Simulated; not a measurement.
# Se: a jump into a vacancy on the Se sites

The task, for Se: relax the cell and estimate the barrier for vacancy migration on the Se sites.

Program: an electronic-structure code. Level of theory: DFT PBE+D3(BJ), scalar-relativistic, plane waves, PAW. These are calculated values, not measurements.

## 1. The system as given

The structure is trigonal, space group R-3 (No. 148). The conventional cell has a = 11.362 Å, b = 11.362 Å, c = 4.429 Å, α = 90.00°, β = 90.00°, γ = 120.00°. Se (site symmetry 1) has 2 Se at 2.36 Å as nearest neighbours.

Coordinates:

```
Se
1.0
     5.68100    3.27993    1.47633
    -5.68100    3.27993    1.47633
     0.00000   -6.55985    1.47633
Se
6
Direct
  0.28066 0.16251 0.91818
  0.91818 0.28066 0.16251
  0.16251 0.91818 0.28066
  0.71934 0.83749 0.08182
  0.08182 0.71934 0.83749
  0.83749 0.08182 0.71934
```

The structure comes from the Crystallography Open Database.

## 2. Quick check of gap, pressure and forces

input.yaml

```yaml
crystal:
  lattice:
    - [5.6809998619, 3.2799267995, 1.47633]
    - [-5.6809998619, 3.2799267995, 1.47633]
    - [0.0, -6.5598535991, 1.47633]
  atoms:
    - { symbol: Se, position: [0.28066, 0.16251, 0.91818] }
    - { symbol: Se, position: [0.91818, 0.28066, 0.16251] }
    - { symbol: Se, position: [0.16251, 0.91818, 0.28066] }
    - { symbol: Se, position: [0.71934, 0.83749, 0.08182] }
    - { symbol: Se, position: [0.08182, 0.71934, 0.83749] }
    - { symbol: Se, position: [0.83749, 0.08182, 0.71934] }
basis:
  ecutwfc: 420
kpoints:
  mp_grid: { grid: [6, 6, 6] }
hamiltonian:
  xc: pbe
  dispersion: d3bj
scf:
  occupations: { method: gaussian, width: 0.1 }
output:
  forces: true
  stress: true
  eigenvalues: true
```

Started as:

```bash
dft run input.yaml --threads 4 --pin off --max-ram 9216MiB --backend cpu --events-out ev --progress --plain --runs-dir out
```

Standard output, cut to the lines that bear on the results:

```text
[...]
SCF converged after 7 iterations
Free energy (F): -32816.027570 eV
[...]
E sigma→0 (E₀):  -32816.027570 eV
Fermi energy:    7.132502 eV
[...]
--- Forces (eV/Å), atoms counted from 1 ---
  atom   1  Se     0.16966129     0.34297917     0.29946071
  atom   2  Se    -0.38185932    -0.02455860     0.29946071
  atom   3  Se     0.21219803    -0.31842057     0.29946071
  atom   4  Se    -0.16966129    -0.34297917    -0.29946071
  atom   5  Se     0.38185932     0.02455860    -0.29946071
  atom   6  Se    -0.21219803     0.31842057    -0.29946071
[...]
--- Stress (GPa, compression-positive) ---
        0.885841       0.000000      -0.000000
       -0.000000       0.885841       0.000000
       -0.000000       0.000000       0.373363
  P = ⅓ Tr σ = 0.7150 GPa (7.150 kbar)
--- Band table (eV; the first three rows and the last of 40) ---
[...]
```

Run time: 4.5 s. Hardware: 4 threads of AMD EPYC 7R43 (Zen 3), shared host; peak memory 0.76 GiB.

From the probe: pressure 0.7 GPa, largest force 0.49 eV/Å, gap on this mesh 1.20 eV.

## 3. Full relaxation

Edit input.yaml of step 2 so:

```diff
@@ -20,3 +20,3 @@
 scf:
-  occupations: { method: gaussian, width: 0.1 }
+  occupations: { method: gaussian, width: 0.02 }
 output:
@@ -25 +25,6 @@
   eigenvalues: true
+relax:
+  adjacent_minimum: "off"
+  f_tol: 0.005
+  max_steps: 80
+  cell: { stress_tol: 0.05 }
```

Started as:

```bash
dft run input.yaml --threads 4 --pin off --max-ram 9216MiB --backend cpu --events-out ev --progress --plain --runs-dir out
```

Standard output:

```text
Warning: RAYON_NUM_THREADS=4 ignored (pool sized by the plan → 4); use --threads N
Engine: dft, x86_64-unknown-linux-gnu
Pseudopotentials: kind: paw
Pseudopotential: Se, paw, valence charge 16, recommended cutoff 420 eV (normal), Se.paw
Functional definition: PBE
  parameter kappa = 0.804
  parameter beta = 0.06672455060314922
  exchange = pbe_x(kappa = kappa, mu = beta*pi^2/3)
  correlation = pbe_c(beta = beta)
Crystal: 6 atoms, lattice volume = 165.053 Å³
Basis set: ecut = 420 eV, 3197 PW (Γ), exchange–correlation on 90×90×90 points (8 copies of the dense FFT grid, shifted against one another)
Bands: 58, of which v1, the nominal top of the filled ones, is band 48 counted from 1 (47 counted from 0)
Symmetry: 6 space group operations
Space group: R-3 (ITA 148), of the structure as read, at distance tolerance 5.5e-5 Å
k-points: 40 of 216
Non-local potential: Se, projectors of the file, l = 0: 2, l = 1: 2, l = 2: 3, l = 3: 1
PAW form: soft (Blöchl's): semilocal exchange-correlation on the pseudo side does not see the compensation charge
PAW one-centre angular grid: Se, 590 points (default); XC on 64 Gauss nodes
Initial density: superposition of atomic densities (neutral atoms: chi_scale 0, normalization atom), corrected by the library's trained network
Initial wavefunctions: pseudopotential atomic-orbital guess
Functional: x = pbe(κ = 0.804, μ = 0.2195149727645171), c = pbe(β = 0.06672455060314922)
SCF iter   1: F=—  HF=-32816.026251 eV  |F-HF|=—  |Δ(HF+E_count)|=         —  Δρ=1.99e-3  dr2=4.63e-3  ethr=1.77e-3  ⟨swp⟩=6.2  Hψ=8628  notcnv=0
preconditioner: auto → Resta (q_TF=auto, 2.493 Å⁻¹)  ε∞=3.7  [insulator: Δε(μ)=1.198 eV  Ē_g=10.517 eV  σ=0.020 eV  W_gap=1.00  n_scr=42 (ndim 8)  ℏωp=17.3 eV  f_vac=0.093  D(μ)=0.00/eV (n_scr^D=0)  ε∞_Penn≈3.7]
SCF iter   2: F=—  HF=-32816.026623 eV  |F-HF|=—  |Δ(HF+E_count)|=   3.72e-4  Δρ=1.07e-3  dr2=1.14e-3  ethr=4.82e-6  ⟨swp⟩=2.0  Hψ=4728  notcnv=0  defer=160
SCF iter   3: F=—  HF=-32816.027496 eV  |F-HF|=—  |Δ(HF+E_count)|=   8.73e-4  Δρ=2.26e-4  dr2=6.39e-5  ethr=1.19e-6  ⟨swp⟩=3.0  Hψ=4319  notcnv=0  defer=160
SCF iter   4: F=—  HF=-32816.027544 eV  |F-HF|=—  |Δ(HF+E_count)|=   4.83e-5  Δρ=8.79e-5  dr2=1.48e-5  ethr=6.66e-8  ⟨swp⟩=2.0  Hψ=4080  notcnv=0  defer=160
SCF iter   5: F=—  HF=-32816.027567 eV  |F-HF|=—  |Δ(HF+E_count)|=   2.31e-5  Δρ=2.56e-5  dr2=1.75e-6  ethr=1.54e-8  ⟨swp⟩=2.0  Hψ=2880  notcnv=0  defer=160
SCF iter   6: F=-32816.027570 eV  HF=-32816.027570 eV  |F-HF|=1.26e-7  |Δ(HF+E_count)|=   2.48e-6  Δρ=6.57e-6  dr2=8.76e-8  ethr=1.04e-10  ⟨swp⟩=7.7  Hψ=11056  notcnv=0
SCF 1 converged in 6 iterations: F = -32816.027570 eV  dr2 = 8.76e-8
relax step   1: F+E_penalty+E_count = -32816.02756995 eV  Δ(F+E_penalty+E_count) = +0.000e0 eV  max|allowed force component| = 3.819e-1 eV/Å  Δτ_max = 0.0000 Å  P = +0.715 GPa  Ω = 165.053 Å³  (6 SCF iters, dr2 threshold 1.00e-7 eV, accepted)
Crystal: 6 atoms, lattice volume = 147.535 Å³
Basis set: ecut = 420 eV, 2885 PW (Γ), exchange–correlation on 90×90×90 points (8 copies of the dense FFT grid, shifted against one another)
Initial density: handed on by an earlier stage of this run
Initial wavefunctions: those handed on with the density
iter 1 solved again at ethr=8.70e-5 eV; its pass at ethr=3.10e-3 eV (dr2=8.35e-2 eV) is discarded
SCF iter   1: F=—  HF=-32816.121540 eV  |F-HF|=—  |Δ(HF+E_count)|=         —  Δρ=9.52e-3  dr2=8.32e-2  ethr=8.70e-5  ⟨swp⟩=2.3  Hψ=10341  notcnv=0
preconditioner: auto → Resta (q_TF=auto, 2.540 Å⁻¹)  ε∞=4.0  [insulator: Δε(μ)=1.088 eV  Ē_g=10.647 eV  σ=0.020 eV  W_gap=1.00  n_scr=42 (ndim 8)  ℏωp=18.3 eV  f_vac=0.057  D(μ)=0.00/eV (n_scr^D=0)  ε∞_Penn≈4.0]
SCF iter   2: F=—  HF=-32816.109556 eV  |F-HF|=—  |Δ(HF+E_count)|=   1.20e-2  Δρ=5.04e-3  dr2=2.24e-2  ethr=8.67e-5  ⟨swp⟩=2.2  Hψ=2729  notcnv=0
SCF iter   3: F=—  HF=-32816.108735 eV  |F-HF|=—  |Δ(HF+E_count)|=   8.21e-4  Δρ=6.44e-4  dr2=4.35e-4  ethr=2.33e-5  ⟨swp⟩=4.0  Hψ=4817  notcnv=0
SCF iter   4: F=—  HF=-32816.108937 eV  |F-HF|=—  |Δ(HF+E_count)|=   2.02e-4  Δρ=1.55e-4  dr2=4.10e-5  ethr=4.53e-7  ⟨swp⟩=2.0  Hψ=4274  notcnv=0
SCF iter   5: F=—  HF=-32816.108899 eV  |F-HF|=—  |Δ(HF+E_count)|=   3.81e-5  Δρ=6.36e-5  dr2=7.01e-6  ethr=4.28e-8  ⟨swp⟩=2.0  Hψ=4249  notcnv=0
SCF iter   6: F=-32816.108908 eV  HF=-32816.108907 eV  |F-HF|=7.62e-7  |Δ(HF+E_count)|=   8.16e-6  Δρ=1.54e-5  dr2=4.75e-7  ethr=6.25e-10  ⟨swp⟩=4.3  Hψ=10294  notcnv=0
SCF 2 converged in 6 iterations: F = -32816.108908 eV  dr2 = 4.75e-7
relax step   2: F+E_penalty+E_count = -32816.10890793 eV  Δ(F+E_penalty+E_count) = -8.134e-2 eV  max|allowed force component| = 4.581e-1 eV/Å  Δτ_max = 0.1498 Å  P = +2.565 GPa  Ω = 147.535 Å³  energy of the carried Pulay correction = +1.078e-3 eV  (6 SCF iters, dr2 threshold 6.00e-7 eV, accepted)
Crystal: 6 atoms, lattice volume = 153.882 Å³
Basis set: ecut = 420 eV, 3017 PW (Γ), exchange–correlation on 90×90×90 points (8 copies of the dense FFT grid, shifted against one another)
iter 1 solved again at ethr=2.09e-5 eV; its pass at ethr=3.10e-3 eV (dr2=2.01e-2 eV) is discarded
SCF iter   1: F=—  HF=-32816.172708 eV  |F-HF|=—  |Δ(HF+E_count)|=         —  Δρ=4.09e-3  dr2=2.00e-2  ethr=2.09e-5  ⟨swp⟩=3.0  Hψ=10134  notcnv=0
preconditioner: auto → Resta (q_TF=auto, 2.522 Å⁻¹)  ε∞=3.9  [insulator: Δε(μ)=1.138 eV  Ē_g=10.471 eV  σ=0.020 eV  W_gap=1.00  n_scr=42 (ndim 8)  ℏωp=18.0 eV  f_vac=0.064  D(μ)=0.00/eV (n_scr^D=0)  ε∞_Penn≈3.9]
SCF iter   2: F=—  HF=-32816.168701 eV  |F-HF|=—  |Δ(HF+E_count)|=   4.01e-3  Δρ=2.18e-3  dr2=5.74e-3  ethr=2.08e-5  ⟨swp⟩=2.0  Hψ=2721  notcnv=0
SCF iter   3: F=—  HF=-32816.167965 eV  |F-HF|=—  |Δ(HF+E_count)|=   7.36e-4  Δρ=3.05e-4  dr2=1.24e-4  ethr=5.98e-6  ⟨swp⟩=2.1  Hψ=3323  notcnv=0
SCF iter   4: F=—  HF=-32816.168025 eV  |F-HF|=—  |Δ(HF+E_count)|=   5.91e-5  Δρ=8.67e-5  dr2=9.67e-6  ethr=1.29e-7  ⟨swp⟩=2.0  Hψ=4240  notcnv=0
SCF iter   5: F=—  HF=-32816.168023 eV  |F-HF|=—  |Δ(HF+E_count)|=   1.50e-6  Δρ=3.09e-5  dr2=1.73e-6  ethr=1.01e-8  ⟨swp⟩=2.0  Hψ=4240  notcnv=0
SCF iter   6: F=-32816.168026 eV  HF=-32816.168025 eV  |F-HF|=2.14e-7  |Δ(HF+E_count)|=   2.29e-6  Δρ=7.77e-6  dr2=1.17e-7  ethr=6.25e-10  ⟨swp⟩=6.0  Hψ=10100  notcnv=0
SCF 3 converged in 6 iterations: F = -32816.168026 eV  dr2 = 1.17e-7
relax step   3: F+E_penalty+E_count = -32816.16802553 eV  Δ(F+E_penalty+E_count) = -5.912e-2 eV  max|allowed force component| = 6.197e-2 eV/Å  Δτ_max = 0.0526 Å  P = -0.100 GPa  Ω = 153.882 Å³  energy of the carried Pulay correction = +6.735e-4 eV  (6 SCF iters, dr2 threshold 6.00e-7 eV, accepted)
[... 9 lines left out ...]
relax step   4: F+E_penalty+E_count = -32816.17586329 eV  Δ(F+E_penalty+E_count) = -7.838e-3 eV  max|allowed force component| = 3.780e-2 eV/Å  Δτ_max = 0.0194 Å  P = +0.025 GPa  Ω = 152.087 Å³  energy of the carried Pulay correction = +7.862e-4 eV  (5 SCF iters, dr2 threshold 2.40e-7 eV, accepted)
[... 11 lines left out ...]
relax step   5: F+E_penalty+E_count = -32816.15780815 eV  Δ(F+E_penalty+E_count) = +1.806e-2 eV  max|allowed force component| = 2.437e-1 eV/Å  Δτ_max = 0.0410 Å  P = -1.119 GPa  Ω = 151.628 Å³  energy of the carried Pulay correction = +8.152e-4 eV  (6 SCF iters, dr2 threshold 8.93e-8 eV, rejected (line search))
[... 14 lines left out ...]
relax step   6: F+E_penalty+E_count = -32816.18029310 eV  Δ(F+E_penalty+E_count) = -4.430e-3 eV  max|allowed force component| = 6.000e-3 eV/Å  Δτ_max = 0.0259 Å  P = +0.024 GPa  Ω = 150.288 Å³  energy of the carried Pulay correction = +9.004e-4 eV  (9 SCF iters, accepted)
[... 10 lines left out ...]
relax step   7: F+E_penalty+E_count = -32816.18046109 eV  Δ(F+E_penalty+E_count) = -1.680e-4 eV  max|allowed force component| = 4.034e-3 eV/Å  Δτ_max = 0.0030 Å  P = +0.036 GPa  Ω = 150.772 Å³  energy of the carried Pulay correction = +8.695e-4 eV  (5 SCF iters, dr2 threshold 1.33e-8 eV, accepted)
[... 11 lines left out ...]
relax step   8: F+E_penalty+E_count = -32816.18049126 eV  Δ(F+E_penalty+E_count) = -3.017e-5 eV  max|allowed force component| = 1.303e-3 eV/Å  Δτ_max = 0.0027 Å  P = -0.003 GPa  Ω = 151.054 Å³  energy of the carried Pulay correction = +8.516e-4 eV  (7 SCF iters, accepted)
Initial wavefunctions: pseudopotential atomic-orbital guess (no wavefunctions were taken with the density)
iter 1 solved again at ethr=2.60e-8 eV; its pass at ethr=3.10e-3 eV (dr2=2.50e-5 eV) is discarded
SCF iter   1: F=—  HF=-32816.179645 eV  |F-HF|=—  |Δ(HF+E_count)|=         —  Δρ=4.22e-5  dr2=3.86e-7  ethr=2.60e-8  ⟨swp⟩=3.1  Hψ=14315  notcnv=0
preconditioner: auto → Resta (q_TF=auto, 2.530 Å⁻¹)  ε∞=4.0  [insulator: Δε(μ)=1.035 eV  Ē_g=10.461 eV  σ=0.020 eV  W_gap=1.00  n_scr=42 (ndim 8)  ℏωp=18.1 eV  f_vac=0.064  D(μ)=0.00/eV (n_scr^D=0)  ε∞_Penn≈4.0]
SCF iter   2: F=—  HF=-32816.179653 eV  |F-HF|=—  |Δ(HF+E_count)|=   7.24e-6  Δρ=2.43e-5  dr2=2.12e-7  ethr=4.03e-10  ⟨swp⟩=2.0  Hψ=4240  notcnv=0
SCF iter   3: F=—  HF=-32816.179653 eV  |F-HF|=—  |Δ(HF+E_count)|=   4.19e-7  Δρ=8.73e-6  dr2=3.16e-8  ethr=2.21e-10  ⟨swp⟩=2.0  Hψ=2794  notcnv=0
SCF iter   4: F=—  HF=-32816.179653 eV  |F-HF|=—  |Δ(HF+E_count)|=   4.37e-8  Δρ=7.88e-7  dr2=3.80e-10  ethr=3.29e-11  ⟨swp⟩=2.0  Hψ=3040  notcnv=0
SCF iter   5: F=-32816.179653 eV  HF=-32816.179653 eV  |F-HF|=7.28e-12  |Δ(HF+E_count)|=  2.18e-11  Δρ=5.02e-8  dr2=2.22e-12  ethr=1.00e-12  ⟨swp⟩=5.0  Hψ=9160  notcnv=0
SCF 9 converged in 5 iterations: F = -32816.179653 eV  dr2 = 2.22e-12
relax step   9: F+E_penalty+E_count = -32816.17965313 eV  Δ(F+E_penalty+E_count) = +8.381e-4 eV  max|allowed force component| = 1.407e-3 eV/Å  Δτ_max = 0.0000 Å  P = -0.003 GPa  Ω = 151.054 Å³  stress off target by 8.41e-3 GPa  SCF on the basis re-selected at this cell (its energy is not comparable with the rows above)  (5 SCF iters)
basis re-selected at this cell: Δ(F+E_penalty+E_count) = +8.381e-4 eV, ΔP = -0.000 GPa vs the last step (what re-selecting the basis moved, of the pressure what is left beyond the Pulay correction that the steps carried, after the strain that the cell walked since its last selection, with what the two solves' SCF thresholds leave and, on support functions, any second-order correction that the steps lacked; it is no measure of the basis error at this ecutwfc). This SCF's stress stands 8.41e-3 GPa from its target on what of the cell is left free (relax.cell.stress_tol is 5.00e-2 GPa) and its largest allowed force component is 1.41e-3 eV/Å (relax.f_tol is 5.00e-3 eV/Å): within both
SCF converged after 5 iterations
Free energy (F): -32816.179653 eV
Harris-Foulkes:  -32816.179653 eV  (|F-HF|=7.28e-12)
Internal energy: -32816.179653 eV  (E = F + TS)
E sigma→0 (E₀):  -32816.179653 eV
Fermi energy:    8.185550 eV
--- Per-component energies (eV) ---
  E_band       = -2362.587733
  E_kinetic    = 703.807622
  E_local      = -14848.217451  (includes V_loc(G=0)·N_el)
  E_nonlocal   = -3565.866680
  E_hartree    = 7314.250737
  E_xc         = -622.360209
  E_vxc        = -585.108969  (∫ρ·V_xc dr)
  E_paw        = -11472.374509  (= ΣΔE_a)
  E_vpaw       = 1304.299689  (= ΣTr[D̂ρ^β])
  E_aug_tail   = -0.003525  (compensation charges beyond the density's cutoff)
  E_ewald      = -10323.354012
  E_disp       = -2.061626  (pairwise vdW)
  E_smearing   = -0.000000  (= −TS)
  E_closure    = -0.000000  (closes the sum)
  Σ components = -32816.179653   (vs F -32816.179653, Δ=0.00e0)
--- Forces (eV/Å), atoms counted from 1 ---
  atom   1  Se     0.00089034    -0.00082570     0.00140727
  atom   2  Se     0.00026991     0.00118391     0.00140727
  atom   3  Se    -0.00116025    -0.00035820     0.00140727
  atom   4  Se    -0.00089034     0.00082570    -0.00140727
  atom   5  Se    -0.00026991    -0.00118391    -0.00140727
  atom   6  Se     0.00116025     0.00035820    -0.00140727
  max |Σ_I F_I| component: 4.77e-18 eV/Å
--- Stress (GPa, compression-positive) ---
       -0.008410       0.000000      -0.000000
       -0.000000      -0.008410      -0.000000
       -0.000000      -0.000000       0.006607
  P = ⅓ Tr σ = -0.0034 GPa (-0.034 kbar)
--- Band table (eV; the first three rows and the last of 40) ---
  k-point 0: bands = ["-40.4607", "-40.4442", "-40.4442", "-40.4203", "-40.4192", "-40.4192", "-40.4081", "-40.4081", "-40.4066", "-40.3939", "-40.3939", "-40.3719", "-40.2381", "-40.2370", "-40.2370", "-40.2363", "-40.2362", "-40.2362", "-40.1817", "-40.1809", "-40.1809", "-40.1799", "-40.1799", "-40.1785", "-40.1518", "-40.1441", "-40.1441", "-40.1311", "-40.1311", "-40.1231", "-8.0694", "-5.9185", "-5.9185", "-4.2187", "-4.2187", "-3.2015", "1.8680", "3.0793", "3.0793", "3.1998", "4.7388", "4.7388", "5.8688", "6.1495", "6.7793", "6.7793", "7.1218", "7.1218", "9.6704", "9.6704", "10.0556", "10.2347", "10.4840", "10.4840", "13.9195", "13.9195", "14.4903", "14.6175"]
  k-point 1: bands = ["-40.4610", "-40.4441", "-40.4437", "-40.4203", "-40.4193", "-40.4191", "-40.4082", "-40.4081", "-40.4064", "-40.3943", "-40.3939", "-40.3718", "-40.2381", "-40.2371", "-40.2370", "-40.2363", "-40.2362", "-40.2361", "-40.1816", "-40.1810", "-40.1808", "-40.1798", "-40.1797", "-40.1785", "-40.1519", "-40.1444", "-40.1438", "-40.1311", "-40.1307", "-40.1234", "-7.9559", "-6.0460", "-5.9471", "-4.2884", "-4.0629", "-3.1445", "1.9427", "2.6186", "2.8918", "3.1637", "4.5205", "4.9461", "5.3894", "6.5522", "6.6621", "6.7661", "7.3586", "7.4930", "8.9554", "9.5463", "9.7775", "10.3711", "10.5388", "10.9069", "13.6662", "14.3201", "14.4067", "15.0441"]
  k-point 2: bands = ["-40.4617", "-40.4438", "-40.4428", "-40.4204", "-40.4195", "-40.4189", "-40.4084", "-40.4082", "-40.4062", "-40.3951", "-40.3940", "-40.3715", "-40.2381", "-40.2372", "-40.2370", "-40.2363", "-40.2362", "-40.2361", "-40.1816", "-40.1812", "-40.1808", "-40.1797", "-40.1794", "-40.1787", "-40.1520", "-40.1449", "-40.1431", "-40.1312", "-40.1298", "-40.1243", "-7.6739", "-6.3206", "-6.0102", "-4.3867", "-3.7570", "-3.1398", "1.8527", "2.3802", "2.9787", "3.1465", "3.7187", "4.8150", "5.1383", "6.1161", "6.7587", "6.9698", "7.1746", "7.5921", "9.3115", "9.3626", "9.6018", "10.2972", "10.5996", "11.3927", "14.0959", "14.7707", "15.1037", "15.3663"]
  k-point 39: bands = ["-40.4616", "-40.4433", "-40.4433", "-40.4198", "-40.4197", "-40.4197", "-40.4082", "-40.4082", "-40.4061", "-40.3938", "-40.3938", "-40.3731", "-40.2376", "-40.2373", "-40.2373", "-40.2363", "-40.2363", "-40.2360", "-40.1821", "-40.1806", "-40.1806", "-40.1796", "-40.1796", "-40.1790", "-40.1544", "-40.1422", "-40.1422", "-40.1300", "-40.1300", "-40.1264", "-7.0947", "-6.4849", "-6.4849", "-4.5224", "-4.5224", "-1.8721", "2.2271", "2.8567", "2.8567", "3.6045", "3.6045", "3.9296", "4.7561", "5.9589", "5.9589", "6.4645", "6.4645", "7.2872", "9.1469", "9.1621", "9.1621", "11.2734", "11.9730", "11.9730", "14.3472", "14.3472", "15.6133", "16.7742"]
--- Relaxed structure (8 steps of the walk, 7 accepted, 1 SCFs on fresh bases) ---
  F+E_penalty+E_count = -32816.17965313 eV   max|allowed force component| = 1.407e-3 eV/Å   (the final SCF, on the basis selected at the relaxed cell)
  cell:  # Å, volume = 151.0539 Å³
    - [5.433705461388464, 3.137151310813097, 1.4768937877831123]
    - [-5.433705461388464, 3.137151310813097, 1.4768937877831123]
    - [-1.0206135262097668e-16, -6.274302621676212, 1.4768937876768637]
  atoms:
    - { symbol: Se, position: [0.3036931833581204, 0.16905300828300118, 0.9158847504911904] }
    - { symbol: Se, position: [0.91588475049119, 0.30369318335812, 0.1690530082830009] }
    - { symbol: Se, position: [0.1690530082830009, 0.9158847504911902, 0.30369318335812023] }
    - { symbol: Se, position: [0.6963068166418798, 0.8309469917169989, 0.08411524950880983] }
    - { symbol: Se, position: [0.08411524950881011, 0.6963068166418801, 0.8309469917169995] }
    - { symbol: Se, position: [0.830946991716999, 0.08411524950880989, 0.6963068166418801] }
```

Run time: 45 s. Hardware: 4 threads of AMD EPYC 7R43 (Zen 3), shared host; peak memory 0.79 GiB.

Relaxation path:

```
step  E - E(step 1) (eV/cell)  largest force component (eV/Å)  pressure (GPa)  volume (Å³)
   1                   0.0000                          0.3819            0.72       165.05
   2                  -0.0813                          0.4581            2.57       147.54
   3                  -0.1405                          0.0620           -0.10       153.88
   4                  -0.1483                          0.0378            0.02       152.09
   5                  -0.1302                          0.2437           -1.12       151.63
   6                  -0.1527                          0.0060            0.02       150.29
   7                  -0.1529                          0.0040            0.04       150.77
   8                  -0.1529                          0.0013            0.00       151.05
   9                  -0.1521                          0.0014            0.00       151.05
```

Step 1 is the start. Step 9 repeats the geometry before it on a plane-wave basis chosen anew for that cell, so its energy need not be comparable with the rows above. Step 5 was tried and not accepted.

Lengths and angles in the start's conventional setting:

|  | before | after | change |
| --- | --- | --- | --- |
| a (Å) | 11.362 | 10.867 | -4.4 % |
| b (Å) | 11.362 | 10.867 | -4.4 % |
| c (Å) | 4.429 | 4.431 | 0.0 % |
| volume (Å³/atom) | 27.51 | 25.18 | -8.5 % |
| shortest distance (Å) | 2.356 | 2.428 | +3.1 % |
| space group (0.01 Å) | R-3 | R-3 | same |

The run keeps the 6 symmetry operations of the start, so it could not have lowered the symmetry.

(Part 1 of 2 ends here.)
